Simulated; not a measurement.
# Al₂Cl₂F₂H₂: one molecule under many settings

How do the results and run time of Al₂Cl₂F₂H₂ respond when the settings are drawn wide?

The runs use an electronic-structure code, Gaussian basis; the settings change from run to run.

### 1 The geometry

The geometry comes from an earlier relaxation with PBE0-D4 in a triple-zeta def2 set; it is a stationary point, not always the lowest conformer.

8 atoms, charge 0, spin multiplicity 1.

Atoms are counted from 1 here; the program's logs count them from 0.

Bond lengths: F1–Al2 1.644 Å, Al2–Cl3 2.279 Å, Al2–Cl6 2.279 Å, Al2–H7 1.560 Å, Cl3–Al4 2.279 Å, Al4–F5 1.644 Å, Al4–Cl6 2.279 Å, Al4–H8 1.560 Å. Angles: F1–Al2–Cl3 106.9°, F1–Al2–Cl6 106.8°, F1–Al2–H7 123.3°, Cl3–Al2–Cl6 91.3°, Cl3–Al2–H7 111.9°, Cl6–Al2–H7 111.8°, Al2–Cl3–Al4 88.7°, Cl3–Al4–F5 106.9°, Cl3–Al4–Cl6 91.3°, Cl3–Al4–H8 111.8°, F5–Al4–Cl6 106.8°, F5–Al4–H8 123.3°, Cl6–Al4–H8 111.8°, Al2–Cl6–Al4 88.7°.

Geometry (Å):

```
F     1.58697   -1.89191    1.14252
Al    1.48324   -0.43797    0.38160
Cl    0.15320   -0.74045   -1.44398
Al   -1.48304    0.43772   -0.38196
F    -1.59445    1.89151   -1.14203
Cl   -0.15047    0.74614    1.44085
H     2.72435    0.44926    0.05527
H    -2.71981   -0.45431   -0.05227
```

### 2 PBEsol/def2-mTZVP

Options: multiplicity 3, coordinates scaled by 0.92, the search for lower states set to light.

Contents of in.yaml:

```yaml
crystal:
  periodic: [false, false, false]
  atoms:
    - {symbol: F, position_ang: [1.460011, -1.740554, 1.051121]}
    - {symbol: Al, position_ang: [1.364579, -0.402936, 0.351070]}
    - {symbol: Cl, position_ang: [0.140947, -0.681214, -1.328465]}
    - {symbol: Al, position_ang: [-1.364395, 0.402706, -0.351405]}
    - {symbol: F, position_ang: [-1.466897, 1.740192, -1.050666]}
    - {symbol: Cl, position_ang: [-0.138433, 0.686448, 1.325580]}
    - {symbol: H, position_ang: [2.506404, 0.413318, 0.050853]}
    - {symbol: H, position_ang: [-2.502224, -0.417960, -0.048089]}
basis:
  gaussian: {orbitals: def2-mTZVP}
magnetization: {spin_polarized: true, initial_magnetization: 2}
hamiltonian: {xc: {name: PBEsol}}
scf: {lower_state_search: light}
```

Run with:

```
$ dft run in.yaml --threads 4 --pin off --events-out ev --progress --plain --max-ram 10444MiB
```

Standard output:

```text
Functional definition: PBEsol
  name "PBEsol"
  cite "Perdew et al., Phys. Rev. Lett. 100, 136406 (2008) doi:10.1103/PhysRevLett.100.136406"
  cite "Perdew, Burke & Ernzerhof, Phys. Rev. Lett. 77, 3865 (1996) doi:10.1103/PhysRevLett.77.3865"
  parent pbesol
  exchange = pbesol_x
  correlation = pbesol_c
1294 factors; their error is unknown
mean field evaluation 1: about -43596.6163 eV, gradient 4.5e1 eV
mean field evaluation 2: about -43558.7211 eV, gradient 1.2e2 eV
mean field evaluation 4: about -43604.8582 eV, gradient 6.4e0 eV
mean field evaluation 8: about -43605.0793 eV, gradient 5.2e-1 eV
mean field evaluation 16: about -43605.0446 eV, gradient 1.4e-2 eV
mean field evaluation 32: about -43603.6475 eV, gradient 1.7e0 eV
mean field evaluation 64: about -43603.7041 eV, gradient 3.8e0 eV
mean field evaluation 96: about -43604.8396 eV, gradient 9.4e-1 eV
mean field -43605.04463118 eV, -1602.4558336349 hartree, gradient 1.7e-5 eV, S^2 2.001875; 10 other end points of the search recorded, 0 dependent functions left out
reference -43605.04468688 eV, -1602.4558356819 hartree; 41, 39 occupied and 91, 93 virtual orbitals, 1294 factors
Total energy: -43605.04468688 eV, -1602.4558356819 hartree
```

Wall time 12 s (4 threads of Arm Neoverse V2, shared host); peak memory 0.37 GiB.

⟨S²⟩ 2.002.

### 3 B2PLYP/aug-cc-pVDZ

This run has finite nuclei.

Contents of in.yaml:

```yaml
crystal:
  periodic: [false, false, false]
  atoms:
    - {symbol: F, position_ang: [1.586968, -1.891906, 1.142523]}
    - {symbol: Al, position_ang: [1.483238, -0.437974, 0.381598]}
    - {symbol: Cl, position_ang: [0.153203, -0.740450, -1.443983]}
    - {symbol: Al, position_ang: [-1.483038, 0.437724, -0.381962]}
    - {symbol: F, position_ang: [-1.594454, 1.891514, -1.142028]}
    - {symbol: Cl, position_ang: [-0.150471, 0.746139, 1.440848]}
    - {symbol: H, position_ang: [2.724352, 0.449259, 0.055275]}
    - {symbol: H, position_ang: [-2.719808, -0.454305, -0.052271]}
basis:
  gaussian: {orbitals: aug-cc-pVDZ, nuclear_model: gaussian}
hamiltonian: {xc: {name: B2PLYP}}
```

The command is unchanged.

Standard output, shortened:

```text
Functional definition: B2PLYP
  name "B2PLYP"
  cite "Grimme, J. Chem. Phys. 124, 034108 (2006) doi:10.1063/1.2148954"
  cite "Becke, Phys. Rev. A 38, 3098 (1988) doi:10.1103/PhysRevA.38.3098"
  cite "Lee, Yang & Parr, Phys. Rev. B 37, 785 (1988) doi:10.1103/PhysRevB.37.785"
[...]
1662 factors; integrals over basis functions are off by at most 3.1e-4 eV
[...]
mean field -43689.82351809 eV, -1605.5714002639 hartree, gradient 2.3e-6 eV, S^2 0.000000; 0 other end points of the search recorded, 0 dependent functions left out
22 core orbitals not correlated: weight in the atoms' cores, before any rotation towards them, 1.000 or more for the frozen orbitals, at most 0.000 for the correlated occupied ones
reference -43689.82373853 eV, -1605.5714083647 hartree; 18, 18 occupied and 132, 132 virtual orbitals, 1662 factors
second order -27.77175224 eV of doubles, -0.00000000 eV of singles
Total energy: -43697.32211163 eV, -1605.8469684937 hartree
```

Run time: 5.5 s. Hardware: 4 threads of Arm Neoverse V2, shared host; peak memory 0.59 GiB.

### 4 r2SCAN/aug-cc-pVTZ

Options: D3(BJ) with three-body dispersion.

in.yaml: that of step 3 with these lines changed.

```diff
@@ -12,3 +12,3 @@
 basis:
-  gaussian: {orbitals: aug-cc-pVDZ, nuclear_model: gaussian}
-hamiltonian: {xc: {name: B2PLYP}}
+  gaussian: {orbitals: aug-cc-pVTZ}
+hamiltonian: {xc: {name: r2SCAN}, dispersion: d3bjatm}
```

Same command.

Standard output:

```text
Functional definition: r2SCAN
  name "r2SCAN"
  cite "Furness, Kaplan, Ning, Perdew & Sun, J. Phys. Chem. Lett. 11, 8208 (2020) doi:10.1021/acs.jpclett.0c02405"
  cite "Furness, Kaplan, Ning, Perdew & Sun, J. Phys. Chem. Lett. 11, 9248 (2020) doi:10.1021/acs.jpclett.0c03077"
  parent r2scan
  parameter k0 = 0.174
  parameter k1 = 0.065
  parameter a1 = 4.9479
  exchange = r2scan_x(k0 = k0, k1 = k1, a1 = a1)
  correlation = r2scan_c
1932 factors; their error is unknown
mean field evaluation 1: about -43707.6953 eV, gradient 6.0e1 eV
mean field evaluation 2: about -43689.6005 eV, gradient 1.3e2 eV
mean field evaluation 4: about -43713.1409 eV, gradient 3.3e0 eV
mean field evaluation 8: about -43713.1120 eV, gradient 2.0e-1 eV
mean field evaluation 16: about -43713.1120 eV, gradient 5.8e-5 eV
mean field -43713.11202462 eV, -1606.4272370933 hartree, gradient 5.8e-5 eV, S^2 0.000000; 0 other end points of the search recorded, 0 dependent functions left out
reference -43713.11204863 eV, -1606.4272379754 hartree; 40, 40 occupied and 298, 298 virtual orbitals, 1932 factors
Total energy: -43713.17817497 eV, -1606.4296680738 hartree
```

Wall time 9 s (4 threads of Arm Neoverse V2, shared host); peak memory 0.75 GiB.

### 5 PBEsol/ANO-RCC-VTZP

This run has atoms shaken by 0.15 Å, density fitting with cc-pVTZ-jkfit, a grid of angular degree 11, relativity set to scalar.

Contents of in.yaml:

```yaml
crystal:
  periodic: [false, false, false]
  atoms:
    - {symbol: F, position_ang: [1.659298, -1.712691, 1.333495]}
    - {symbol: Al, position_ang: [1.656707, -0.216727, 0.410517]}
    - {symbol: Cl, position_ang: [0.042350, -0.729600, -1.497180]}
    - {symbol: Al, position_ang: [-1.469638, 0.349757, -0.551254]}
    - {symbol: F, position_ang: [-1.643576, 2.091623, -1.072370]}
    - {symbol: Cl, position_ang: [-0.134690, 0.983122, 1.564141]}
    - {symbol: H, position_ang: [2.316452, 0.669862, -0.039299]}
    - {symbol: H, position_ang: [-2.573031, -0.452638, -0.444167]}
basis:
  gaussian: {orbitals: ANO-RCC-VTZP, fitting: {mean_field: cc-pVTZ-jkfit}, final_grid: {core_spheres: 5, valence_spheres: 4, degree: 11}}
hamiltonian: {xc: {name: PBEsol}, pseudopotentials: {relativity: scalar}}
output: {forces: true}
```

Launched as before.

Standard output, shortened:

```text
Functional definition: PBEsol
  name "PBEsol"
  cite "Perdew et al., Phys. Rev. Lett. 100, 136406 (2008) doi:10.1103/PhysRevLett.100.136406"
  cite "Perdew, Burke & Ernzerhof, Phys. Rev. Lett. 77, 3865 (1996) doi:10.1103/PhysRevLett.77.3865"
  parent pbesol
[...]
702 factors; integrals over basis functions are off by at most 1.2e0 eV
[...]
mean field -43718.44065399 eV, -1606.6230606109 hartree, gradient 3.7e-5 eV, S^2 0.000000; 0 other end points of the search recorded, 0 dependent functions left out
[...]
reference -43718.44073354 eV, -1606.6230635341 hartree; 40, 40 occupied and 184, 184 virtual orbitals, 702 factors
Total energy: -43718.44073354 eV, -1606.6230635341 hartree
Relativity: scalar
Atom 0 at     1.659298    -1.712691     1.333495 Å, force     0.412651     1.706823    -1.242972 eV/Å
Atom 1 at     1.656707    -0.216727     0.410517 Å, force    -8.733049    -9.519225     5.783863 eV/Å
Atom 2 at     0.042350    -0.729600    -1.497180 Å, force     1.940916    -0.675712    -0.217804 eV/Å
Atom 3 at    -1.469638     0.349757    -0.551254 Å, force     2.302905     6.294839     0.336480 eV/Å
Atom 4 at    -1.643576     2.091623    -1.072370 Å, force     0.322115    -2.687957     0.698236 eV/Å
Atom 5 at    -0.134690     0.983122     1.564141 Å, force     0.231104    -1.050411    -1.465401 eV/Å
Atom 6 at     2.316452     0.669862    -0.039299 Å, force     7.074093     8.332837    -4.494552 eV/Å
Atom 7 at    -2.573031    -0.452638    -0.444167 Å, force    -3.550735    -2.401195     0.602150 eV/Å
Dipole moment:     0.507327    -0.327194    -0.180902 e Å
```

Run time: 2.7 s. Hardware: 4 threads of Arm Neoverse V2, shared host; peak memory 0.39 GiB.

Largest force 14.154 eV/Å, dipole 3.03 D.

### 6 LC-wPBE/6-31++G**

Contents of in.yaml:

```yaml
crystal:
  periodic: [false, false, false]
  atoms:
    - {symbol: F, position_ang: [1.586968, -1.891906, 1.142523]}
    - {symbol: Al, position_ang: [1.483238, -0.437974, 0.381598]}
    - {symbol: Cl, position_ang: [0.153203, -0.740450, -1.443983]}
    - {symbol: Al, position_ang: [-1.483038, 0.437724, -0.381962]}
    - {symbol: F, position_ang: [-1.594454, 1.891514, -1.142028]}
    - {symbol: Cl, position_ang: [-0.150471, 0.746139, 1.440848]}
    - {symbol: H, position_ang: [2.724352, 0.449259, 0.055275]}
    - {symbol: H, position_ang: [-2.719808, -0.454305, -0.052271]}
basis:
  gaussian: {orbitals: "6-31++G**"}
hamiltonian: {xc: {name: LC-wPBE}}
output: {forces: true}
```

Same command.

Standard output, shortened:

```text
Functional definition: LC-wPBE
  name "LC-wPBE"
  cite "Vydrov & Scuseria, J. Chem. Phys. 125, 234109 (2006) doi:10.1063/1.2409292"
  cite "Heyd & Scuseria, J. Chem. Phys. 120, 7274 (2004) doi:10.1063/1.1668634"
  cite "Ernzerhof & Perdew, J. Chem. Phys. 109, 3313 (1998) doi:10.1063/1.476928"
  cite "Perdew, Burke & Ernzerhof, Phys. Rev. Lett. 77, 3865 (1996) doi:10.1103/PhysRevLett.77.3865"
  parent pbe
[...]
1366 factors; their error is unknown
470 factors; integrals over basis functions are off by at most 3.5e-5 eV
[...]
mean field -43698.41027073 eV, -1605.8869576029 hartree, gradient 5.2e-5 eV, S^2 0.000000; 0 other end points of the search recorded, 0 dependent functions left out
[...]
reference -43698.41027074 eV, -1605.8869576035 hartree; 40, 40 occupied and 102, 102 virtual orbitals, 1366 factors
Total energy: -43698.41027074 eV, -1605.8869576035 hartree
Atom 0 at     1.586968    -1.891906     1.142523 Å, force    -0.001822    -0.593430     0.304710 eV/Å
Atom 1 at     1.483238    -0.437974     0.381598 Å, force     0.056981     0.587579    -0.294930 eV/Å
Atom 2 at     0.153203    -0.740450    -1.443983 Å, force    -0.009367     0.044503     0.087843 eV/Å
Atom 3 at    -1.483038     0.437724    -0.381962 Å, force    -0.053439    -0.585186     0.297985 eV/Å
Atom 4 at    -1.594454     1.891514    -1.142028 Å, force    -0.001279     0.592841    -0.306515 eV/Å
Atom 5 at    -0.150471     0.746139     1.440848 Å, force     0.008874    -0.045956    -0.087827 eV/Å
Atom 6 at     2.724352     0.449259     0.055275 Å, force    -0.040883     0.011429    -0.010945 eV/Å
Atom 7 at    -2.719808    -0.454305    -0.052271 Å, force     0.040936    -0.011781     0.009678 eV/Å
Dipole moment:     0.001491     0.000045    -0.000870 e Å
```

Wall time 2.3 s (4 threads of Arm Neoverse V2, shared host); peak memory 0.3 GiB.

Largest force 0.667 eV/Å, dipole 0.01 D.

(Continued in part 2 of 2.)
